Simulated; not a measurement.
# Nudged elastic band run: Mg₁₂CO₁₂F₄

input.yaml

```yaml
crystal:
  lattice:
    - [5.931495, 0.0, 0.0]
    - [2.965747, 5.136825, 0.0]
    - [0.0, 0.0, 18.053806]
  atoms:
    - { symbol: Mg, position: [0.0, 0.0, 0.05539] }
    - { symbol: O, position: [0.3333333, 0.8333333, 0.122454] }
    - { symbol: Mg, position: [0.0, 0.5, 0.05539] }
    - { symbol: O, position: [0.3333333, 0.3333333, 0.122454] }
    - { symbol: Mg, position: [0.5, 0.0, 0.05539] }
    - { symbol: O, position: [0.8333333, 0.8333333, 0.122454] }
    - { symbol: Mg, position: [0.5, 0.5, 0.05539] }
    - { symbol: O, position: [0.8333333, 0.3333333, 0.122454] }
    - { symbol: Mg, position: [0.66675441, 0.66674202, 0.20007273] }
    - { symbol: O, position: [0.00026767, 0.49974265, 0.25819503] }
    - { symbol: Mg, position: [0.66740637, 0.16618892, 0.19979528] }
    - { symbol: O, position: [-2.861e-05, 3.533e-05, 0.25909729] }
    - { symbol: Mg, position: [0.16612306, 0.66743443, 0.19977501] }
    - { symbol: O, position: [0.49985922, 0.49990384, 0.25801784] }
    - { symbol: Mg, position: [0.16631197, 0.16628702, 0.19969263] }
    - { symbol: O, position: [0.49980853, 0.00027821, 0.25820019] }
    - { symbol: Mg, position: [0.33320659, 0.33340927, 0.33564846] }
    - { symbol: O, position: [0.65961291, 0.17130498, 0.39360773] }
    - { symbol: Mg, position: [0.33334811, 0.83327779, 0.33965854] }
    - { symbol: O, position: [0.66615641, 0.66595473, 0.39426088] }
    - { symbol: Mg, position: [0.83339279, 0.33328694, 0.33958274] }
    - { symbol: O, position: [0.16983733, 0.16976353, 0.39342974] }
    - { symbol: Mg, position: [0.83328164, 0.83349726, 0.34055867] }
    - { symbol: O, position: [0.17104917, 0.65980031, 0.39354917] }
    - { symbol: C, position: [0.38713243, 0.21962313, 0.60920809] }
    - { symbol: F, position: [0.55257095, 0.30414321, 0.59443109] }
    - { symbol: F, position: [0.15141395, 0.3874344, 0.58355276] }
    - { symbol: F, position: [0.47216314, -0.01425951, 0.57951411] }
    - { symbol: F, position: [0.37262137, 0.20104084, 0.68387685] }
basis:
  ecutwfc: 420.0
kpoints:
  mp_grid: { grid: [2, 2, 1] }
hamiltonian:
  xc: pbe
  pseudopotentials: { kind: paw, paw: { folder: soft_1 } }
scf:
  occupations: { method: fermi_dirac, width: 0.02 }
  lower_state_search: "off"
neb:
  images: 5
  f_tol: 0.05
  initial_path: idpp
  max_iterations: 26
  optimiser: lbfgs
  constraints: [{ sites: [0, 1, 2, 3, 4, 5, 6, 7] }]
  final_atoms:
    - { symbol: Mg, position: [0.0, 0.0, 0.05538998] }
    - { symbol: O, position: [0.33333335, 0.83333332, 0.12245403] }
    - { symbol: Mg, position: [2.0e-08, 0.49999999, 0.05538998] }
    - { symbol: O, position: [0.33333332, 0.33333333, 0.12245403] }
    - { symbol: Mg, position: [0.49999996, 0.0, 0.05538998] }
    - { symbol: O, position: [0.83333331, 0.83333332, 0.12245403] }
    - { symbol: Mg, position: [0.49999998, 0.49999999, 0.05538998] }
    - { symbol: O, position: [0.83333328, 0.33333333, 0.12245403] }
    - { symbol: Mg, position: [0.66925972, 0.66319386, 0.19940679] }
    - { symbol: O, position: [0.00394774, 0.50393918, 0.25805814] }
    - { symbol: Mg, position: [0.66642786, 0.16640796, 0.19734324] }
    - { symbol: O, position: [-0.0057877, -0.00024662, 0.2591922] }
    - { symbol: Mg, position: [0.16695673, 0.66700664, 0.19768233] }
    - { symbol: O, position: [0.49985679, 0.49413609, 0.25918507] }
    - { symbol: Mg, position: [0.1631978, 0.16924994, 0.19938943] }
    - { symbol: O, position: [0.50146973, 0.00157885, 0.25731928] }
    - { symbol: Mg, position: [0.33227069, 0.32619362, 0.33650876] }
    - { symbol: O, position: [0.65670303, 0.15643573, 0.40215467] }
    - { symbol: Mg, position: [0.33627177, 0.8365214, 0.33201534] }
    - { symbol: O, position: [0.66219059, 0.66691693, 0.38427982] }
    - { symbol: Mg, position: [0.82591063, 0.32585046, 0.34382244] }
    - { symbol: O, position: [0.16693644, 0.16242026, 0.38432053] }
    - { symbol: Mg, position: [0.82604159, 0.83215254, 0.33650946] }
    - { symbol: O, position: [0.16971737, 0.66984725, 0.38611761] }
    - { symbol: C, position: [0.64355571, 0.1428275, 0.47752015] }
    - { symbol: F, position: [0.21823192, -0.28154677, 0.46015999] }
    - { symbol: F, position: [0.39622073, 0.25849971, 0.50244217] }
    - { symbol: F, position: [0.75795039, -0.10467141, 0.50225855] }
    - { symbol: F, position: [0.76239289, 0.26002819, 0.51086489] }
  order_check: true
```

Run as:

```bash
$ dft run input.yaml --threads 2 --pin off --max-ram 5120MiB --backend cpu --events-out ev --progress --plain --runs-dir out
```

Output, in part (warnings, iteration lines):

```
NEB end point (image 0): max|allowed force component| = 1.709e-2 eV/Å (the criterion of neb.relax_end_points is 1.000e-2)
NEB end point (image 6): max|allowed force component| = 2.422e-2 eV/Å (the criterion of neb.relax_end_points is 1.000e-2)
NEB iter   1: max|band force component| = 5.705e0 eV/Å  barrier→ = 7.0687 eV  barrier← = 8.6584 eV  Δτ_max = 0.1025 Å  (286 SCF iters)
NEB iter   2: max|band force component| = 3.651e0 eV/Å  barrier→ = 6.1989 eV  barrier← = 7.7886 eV  Δτ_max = 0.2000 Å  (128 SCF iters)
NEB iter   3: max|band force component| = 9.718e0 eV/Å  barrier→ = 5.3143 eV  barrier← = 6.9040 eV  Δτ_max = 0.1508 Å  (146 SCF iters)
NEB iter   4: max|band force component| = 3.031e0 eV/Å  barrier→ = 5.2513 eV  barrier← = 6.8410 eV  Δτ_max = 0.0246 Å  (102 SCF iters)
NEB iter   5: max|band force component| = 1.940e0 eV/Å  barrier→ = 5.2087 eV  barrier← = 6.7983 eV  Δτ_max = 0.1132 Å  (89 SCF iters)
NEB iter   6: max|band force component| = 4.063e0 eV/Å  barrier→ = 5.1270 eV  barrier← = 6.7167 eV  Δτ_max = 0.0636 Å  (127 SCF iters)
NEB iter   7: max|band force component| = 1.070e0 eV/Å  barrier→ = 5.1121 eV  barrier← = 6.7018 eV  Δτ_max = 0.0216 Å  (92 SCF iters)
NEB iter   8: max|band force component| = 1.031e0 eV/Å  barrier→ = 5.0970 eV  barrier← = 6.6866 eV  Δτ_max = 0.2000 Å  (87 SCF iters)
NEB iter   9: max|band force component| = 1.191e0 eV/Å  barrier→ = 5.0160 eV  barrier← = 6.6057 eV  Δτ_max = 0.0244 Å  (140 SCF iters)
NEB iter  10: max|band force component| = 6.765e-1 eV/Å  barrier→ = 5.0085 eV  barrier← = 6.5982 eV  Δτ_max = 0.0212 Å  (86 SCF iters)
NEB iter  11: max|band force component| = 5.640e-1 eV/Å  barrier→ = 4.9977 eV  barrier← = 6.5874 eV  Δτ_max = 0.0318 Å  (92 SCF iters)
NEB iter  12: max|band force component| = 6.987e-1 eV/Å  barrier→ = 4.9828 eV  barrier← = 6.5725 eV  Δτ_max = 0.0142 Å  (103 SCF iters)
NEB iter  13: max|band force component| = 3.631e-1 eV/Å  barrier→ = 4.9780 eV  barrier← = 6.5677 eV  CI = image 3  Δτ_max = 0.0069 Å  (79 SCF iters)
NEB iter  14: max|band force component| = 3.947e-1 eV/Å  barrier→ = 4.9732 eV  barrier← = 6.5629 eV  CI = image 3  Δτ_max = 0.0068 Å  (78 SCF iters)
NEB iter  15: max|band force component| = 3.936e-1 eV/Å  barrier→ = 4.9685 eV  barrier← = 6.5582 eV  CI = image 3  Δτ_max = 0.2000 Å  (79 SCF iters)
Error: did not converge after 100 iterations: dr2 = 2.05e-1 (threshold 1.00e-7), under the density mixer `msr1`, which `scf.mixing.algorithm: auto` chose by the deck's other keys (type `scf.mixing.algorithm: msr1` to keep it); raise `scf.max_iter`, which need not help a stalled SCF, or adjust the …
```

The run ended unconverged. The band didn't meet its force threshold, so its energies are provisional: the largest band force was still 0.39 eV/Å, and over the last iterations the top stayed at 4.98 eV. Neighbouring images lie up to 1.9 Å apart, so the band is torn or far too coarse. Limits of this set-up: coarse k mesh, slab without dipole correction, no dispersion correction for a molecule that may bind weakly.

Final band (atoms are numbered from 1 in the order of the input):

```csv
image,path coordinate (Å),energy (eV),C25–F26 (Å),O18–C25 (Å)
0,0.00,0.00,1.33,4.17
1,1.84,0.02,1.33,3.87
2,3.74,0.11,1.33,3.70
3,5.64,4.97,2.75,3.74
4,7.53,4.12,2.89,3.02
5,9.44,1.57,3.37,1.49
6,11.38,-1.59,3.08,1.37
```

The run took 22 min on 2 threads of Intel(R) Xeon(R) Platinum 8488C (Sapphire Rapids), with other jobs on the host, peak memory 1.9 GiB.
